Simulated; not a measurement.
# MgF2: stress in a strained cell, part 2 of 2

Aim: deform MgF2 (equal xy, yz and zx engineering shear strains of +2 %) and compute stress, forces and field gradients with LAPW, PAW and all-electron datasets made for the crystal.

DFT PBE; a database cell (COD). «Crystal datasets» are all-electron PAW datasets made for this crystal. Earlier steps stand in the parts before.

**5. Datasets made for this crystal**

The input, input.yaml:

```yaml
crystal:
  lattice:
    - [4.6213, 0.046213, 0.046213]
    - [0.046213, 4.6213, 0.046213]
    - [0.030159, 0.030159, 3.0159]
  atoms:
    - { symbol: Mg, position: [0.0, 0.0, 0.0] }
    - { symbol: Mg, position: [0.5, 0.5, 0.5] }
    - { symbol: F, position: [0.3028, 0.3028, 0.0] }
    - { symbol: F, position: [0.1972, 0.8028, 0.5] }
    - { symbol: F, position: [0.6972, 0.6972, 0.0] }
    - { symbol: F, position: [0.8028, 0.1972, 0.5] }
kpoints:
  mp_grid: { grid: [5, 5, 7] }
scf:
  occupations: { method: fermi_dirac, width: 0.02 }
hamiltonian:
  xc: pbe
  pseudopotentials: { kind: all_electron, datasets: crystal }
output:
  forces: true
  stress: true
  eigenvalues: true
  efg: { contact_densities: true }
```

On the command line:

```sh
> dft run input.yaml --threads 2 --pin off --max-ram 6144MiB --backend cpu --events-out ev --progress --plain --runs-dir out
```

Log:

```text
hamiltonian.pseudopotentials.datasets: crystal makes datasets for this crystal and solves the spheres of its atoms anew in each pass: cutoff 400.0 eV, the density's 2000.0 eV; for an error of 0.50 meV an atom under PBE, 3.0 meV for the cell; an energy difference from a run of another recipe may be off by several times the error for the cell, under r2SCAN by more, where some 0.1 meV an atom stays at smaller errors; F in spheres of 0.963 Å, 7 of its electrons in bands; Mg in spheres of 0.990 Å, 10 of its electrons in bands
Engine: dft
Pseudopotentials: kind: all_electron
Pseudopotential: Mg, paw, valence charge 10, recommended cutoff 400 eV (normal), Koelling and Harmon's equation, gaussian nucleus
Pseudopotential: F, paw, valence charge 7, recommended cutoff 400 eV (normal), Koelling and Harmon's equation, gaussian nucleus
Functional definition: PBE
  parameter kappa = 0.804
  parameter beta = 0.06672455060314922
  exchange = pbe_x(kappa = kappa, mu = beta*pi^2/3)
  correlation = pbe_c(beta = beta)
Crystal: 6 atoms, lattice volume = 64.390 Å³
Basis set: ecut = 400 eV, 1173 PW (Γ), exchange–correlation on 72×72×48 points (8 copies of the dense FFT grid, shifted against one another)
Bands: 30, of which v1, the nominal top of the filled ones, is band 24 counted from 1 (23 counted from 0)
Symmetry: 4 space group operations
Space group: C2/m (ITA 12), of the structure as read, at distance tolerance 4.0e-5 Å
k-points: 54 of 175
Non-local potential: Mg, projectors of the file, l = 0: 2, l = 1: 2
Non-local potential: F, projectors of the file, l = 0: 2, l = 1: 2
PAW form: soft (Blöchl's): semilocal exchange-correlation on the pseudo side does not see the compensation charge
PAW one-centre angular grid: Mg, 110 points (default); XC on its mesh's 1905 points in the sphere
PAW one-centre angular grid: F, 110 points (default); XC on its mesh's 1917 points in the sphere
Initial density: superposition of atomic densities (neutral atoms: chi_scale 0, normalization atom)
Initial wavefunctions: pseudopotential atomic-orbital guess
Functional: x = pbe(κ = 0.804, μ = 0.2195149727645171), c = pbe(β = 0.06672455060314922)
iter 1 solved again at ethr=1.79e-2 eV; its pass at ethr=1.00e-1 eV (dr2=8.58e0 eV) is discarded
SCF iter   1: F=—  HF=-21790.265262 eV  |F-HF|=—  |Δ(HF+E_count)|=         —  Δρ=1.28e-1  dr2=8.63e0  ethr=1.79e-2  ⟨swp⟩=2.9  Hψ=8072  notcnv=0
preconditioner: auto → Resta (q_TF=auto, 2.598 Å⁻¹)  ε∞=2.5  [insulator: Δε(μ)=8.770 eV  Ē_g=21.146 eV  σ=0.020 eV  W_gap=1.00  n_scr=18 (ndim 8)  ℏωp=26.2 eV  f_vac=0.000  D(μ)=0.00/eV (n_scr^D=0)  ε∞_Penn≈2.5]
iter 2 solved again at ethr=7.21e-4 eV; its pass at ethr=1.79e-2 eV (dr2=3.46e-1 eV) is discarded
SCF iter   2: F=—  HF=-21787.865527 eV  |F-HF|=—  |Δ(HF+E_count)|=    2.40e0  Δρ=3.23e-2  dr2=3.46e-1  ethr=7.21e-4  ⟨swp⟩=3.5  Hψ=7474  notcnv=0  defer=31
SCF iter   3: F=—  HF=-21787.825982 eV  |F-HF|=—  |Δ(HF+E_count)|=   3.95e-2  Δρ=1.74e-2  dr2=1.61e-1  ethr=7.20e-4  ⟨swp⟩=2.6  Hψ=3275  notcnv=0  defer=16
SCF iter   4: F=—  HF=-21787.851081 eV  |F-HF|=—  |Δ(HF+E_count)|=   2.51e-2  Δρ=4.01e-3  dr2=3.75e-3  ethr=3.35e-4  ⟨swp⟩=4.0  Hψ=4238  notcnv=0  defer=14
SCF iter   5: F=—  HF=-21787.858559 eV  |F-HF|=—  |Δ(HF+E_count)|=   7.48e-3  Δρ=8.51e-4  dr2=2.53e-4  ethr=7.82e-6  ⟨swp⟩=3.8  Hψ=4283  notcnv=0  defer=8
SCF iter   6: F=—  HF=-21787.858645 eV  |F-HF|=—  |Δ(HF+E_count)|=   8.61e-5  Δρ=8.01e-4  dr2=2.29e-4  ethr=5.26e-7  ⟨swp⟩=3.4  Hψ=5132  notcnv=0  defer=11
SCF iter   7: F=—  HF=-21787.858555 eV  |F-HF|=—  |Δ(HF+E_count)|=   8.97e-5  Δρ=1.38e-4  dr2=7.57e-6  ethr=4.77e-7  ⟨swp⟩=3.1  Hψ=3662  notcnv=0  defer=3
SCF iter   8: F=—  HF=-21787.858602 eV  |F-HF|=—  |Δ(HF+E_count)|=   4.69e-5  Δρ=3.99e-5  dr2=9.21e-7  ethr=1.58e-8  ⟨swp⟩=3.1  Hψ=3472  notcnv=0  defer=3
SCF iter   9: F=-21787.858604 eV  HF=-21787.858604 eV  |F-HF|=9.55e-9  |Δ(HF+E_count)|=   1.20e-6  Δρ=1.34e-5  dr2=8.98e-8  ethr=1.92e-9  ⟨swp⟩=3.0  Hψ=3785  notcnv=0  defer=2
SCF 1 converged in 9 iterations: F = -21787.858608 eV  dr2 = 8.98e-8
  Residual-converged pass: ⟨swp⟩=4.0  Hψ=3988  notcnv=0  max |occ|·‖R‖ = 6.6e-6 eV (tolerance 6.7e-6 eV)  dr2=9.16e-8  dr2_onsite=4.23e-8  max |Δocc| = 0.0e0
SCF converged after 9 iterations
Free energy (F): -21787.858608 eV
Harris-Foulkes:  -21787.858608 eV  (|F-HF|=9.55e-9)
Internal energy: -21787.858608 eV  (E = F + TS)
E sigma→0 (E₀):  -21787.858608 eV
Past the cutoff: the bands carry plane waves up to 1.75 times it, of which those up to 1.5 times it add -0.000206 eV an atom, each by itself; the spheres take 0.000260 eV an atom off the energy for waves past 1.75 times it
By the cutoff:   a pressure is off by up to 0.009 GPa (1.2 times the spheres' own share and the shells' term, over an atom's volume, and 0.004 GPa: a bound that held against runs at twice the plane waves)
Past the cutoffs: a stress includes 0.0020 GPa for waves and charges beyond them, in addition to the slope of what the spheres take
In the spheres:  the bands' charges fall short by 7.4e-7 e at most (sound up to 1e-3)
Fermi energy:    6.015278 eV
--- Per-component energies (eV) ---
  The terms above E_closure are by the made datasets' own strengths, without shells solved beside the bands.
--- Forces (eV/Å), atoms counted from 1 ---
  atom   1  Mg     0.00000000     0.00000000     0.00000000
  atom   2  Mg     0.00000000     0.00000000     0.00000000
  atom   3  F     -0.05733496    -0.05733496     0.12350697
  atom   4  F      0.02739498    -0.02739498     0.00000000
  atom   5  F      0.05733496     0.05733496    -0.12350697
  atom   6  F     -0.02739498     0.02739498    -0.00000000
  max |Σ_I F_I| component: 3.47e-18 eV/Å
--- Stress (GPa, compression-positive) ---
        5.728157      -2.034971      -1.357247
       -2.034971       5.728157      -1.357247
       -1.357247      -1.357247       7.704692
  P = ⅓ Tr σ = 6.3870 GPa (63.870 kbar)
--- PAW observables at the nuclei: V_zz in 10²¹ V/m², potentials from the cell's mean, atoms counted from 1 ---
  atom   1  Mg V_zz =    -0.721515   η = 0.4991   by run symmetry: allowed
            electrostatic potential = -1100.676419 V   contact ρ = 7799.879848 e/Å³
  atom   2  Mg V_zz =    +0.956416   η = 0.0935   by run symmetry: allowed
            electrostatic potential = -1100.752852 V   contact ρ = 7799.933366 e/Å³
  atom   3  F  V_zz =    -4.862816   η = 0.4643   by run symmetry: allowed
            electrostatic potential = -736.368086 V   contact ρ = 3126.484192 e/Å³
  atom   4  F  V_zz =    -4.775652   η = 0.3056   by run symmetry: allowed
            electrostatic potential = -736.263474 V   contact ρ = 3126.387045 e/Å³
  atom   5  F  V_zz =    -4.862816   η = 0.4643   by run symmetry: allowed
            electrostatic potential = -736.368086 V   contact ρ = 3126.484192 e/Å³
  atom   6  F  V_zz =    -4.775652   η = 0.3056   by run symmetry: allowed
            electrostatic potential = -736.263474 V   contact ρ = 3126.387045 e/Å³
--- Band table (eV; the first three rows and the last of 54) ---
  k-point 0: bands = ["-68.4034", "-68.3376", "-35.1842", "-35.1644", "-35.1520", "-35.1117", "-35.0992", "-35.0900", "-18.3959", "-17.6151", "-17.4675", "-17.4630", "-1.7282", "-0.1576", "0.2311", "0.2869", "0.5207", "0.5343", "1.0901", "1.2772", "1.6892", "2.0489", "2.1025", "2.4029", "9.6268", "14.7656", "14.8194"]
  k-point 1: bands = ["-68.4028", "-68.3371", "-35.1817", "-35.1659", "-35.1594", "-35.1103", "-35.0988", "-35.0988", "-18.3177", "-17.6033", "-17.4704", "-17.4534", "-1.5956", "-0.0162", "0.2733", "0.3398", "0.3580", "0.4507", "0.9152", "1.0883", "1.3091", "1.9728", "2.0389", "2.3038", "10.2358", "15.2259", "15.2799"]
  k-point 2: bands = ["-68.4017", "-68.3360", "-35.1851", "-35.1761", "-35.1601", "-35.1214", "-35.1045", "-35.0979", "-18.1156", "-17.5765", "-17.5074", "-17.4257", "-1.2455", "-0.0753", "0.1830", "0.3194", "0.3772", "0.4248", "0.5830", "0.7197", "0.7854", "1.7649", "1.8651", "2.0048", "11.7043", "16.3039", "16.3530"]
  k-point 53: bands = ["-68.4008", "-68.3351", "-35.2026", "-35.1717", "-35.1589", "-35.1377", "-35.1015", "-35.0971", "-17.7808", "-17.6388", "-17.5732", "-17.4439", "-1.3121", "-1.2567", "-0.5864", "-0.5439", "0.5448", "0.8811", "1.0086", "1.1717", "1.6428", "1.7481", "1.8809", "1.9026", "15.0093", "15.7449", "15.8183"]
```

Run time: 16 s. Hardware: 2 threads of Arm Neoverse V1, shared host; peak memory 0.81 GiB.

Result: pressure 6.39 GPa; gap on the k mesh 7.22 eV (an odd mesh misses the zone boundary); largest force 0.148 eV/Å; Vzz Mg1 -0.72 (η = 0.50), Mg2 0.96 (η = 0.09), F3 -4.86 (η = 0.46), F4 -4.78 (η = 0.31) (10²¹ V/m²).

**6. Side by side**

Stress (GPa, compression positive):

```
          method    xx    yy    zz     yz     xz     xy
            LAPW  5.73  5.73  7.71  -1.36  -1.36  -2.04
             PAW  5.71  5.71  7.69  -1.36  -1.36  -2.03
crystal datasets  5.73  5.73  7.70  -1.36  -1.36  -2.03
```

Forces (eV/Å):

```
atom  LAPW x  LAPW y  LAPW z   PAW x   PAW y   PAW z  crystal datasets x  crystal datasets y  crystal datasets z
 Mg1   0.000   0.000   0.000   0.000   0.000   0.000               0.000               0.000               0.000
 Mg2   0.000   0.000   0.000   0.000   0.000   0.000               0.000               0.000               0.000
  F3  -0.057  -0.057   0.124  -0.056  -0.056   0.123              -0.057              -0.057               0.124
  F4   0.027  -0.027   0.000   0.025  -0.025   0.000               0.027              -0.027               0.000
  F5   0.057   0.057  -0.124   0.056   0.056  -0.123               0.057               0.057              -0.124
  F6  -0.027   0.027   0.000  -0.025   0.025   0.000              -0.027               0.027               0.000
```

| method | pressure (GPa) | gap on the k mesh (eV) | largest force (eV/Å) | Vzz Mg1 (10²¹ V/m²) | Vzz Mg2 (10²¹ V/m²) | Vzz F3 (10²¹ V/m²) | SCF cycles, all passes |
| --- | --- | --- | --- | --- | --- | --- | --- |
| LAPW | 6.39 | 7.22 | 0.148 | – | – | – | 9 |
| PAW | 6.37 | 7.24 | 0.146 | -0.71 | 0.94 | -4.90 | 6 |
| crystal datasets | 6.39 | 7.22 | 0.148 | -0.72 | 0.96 | -4.86 | 9 |

**7. Results**

What follows sums up all 2 parts.

| quantity | value |
| --- | --- |
| pressure | LAPW 6.39, PAW 6.37, crystal datasets 6.39 GPa |
| largest shear or deviatoric stress (LAPW) | 2.04 GPa |

In words: The largest part of the stress beyond the pressure is 2.04 GPa in size, in the xy component; the atoms are carried along and not relaxed. No run of the undeformed cell stands beside it, so the pressure holds what the given cell had before the change. PAW: stress within 0.02 GPa of LAPW, forces within 2 meV/Å. Crystal datasets: stress within 0.01 GPa of LAPW, forces within 1 meV/Å.
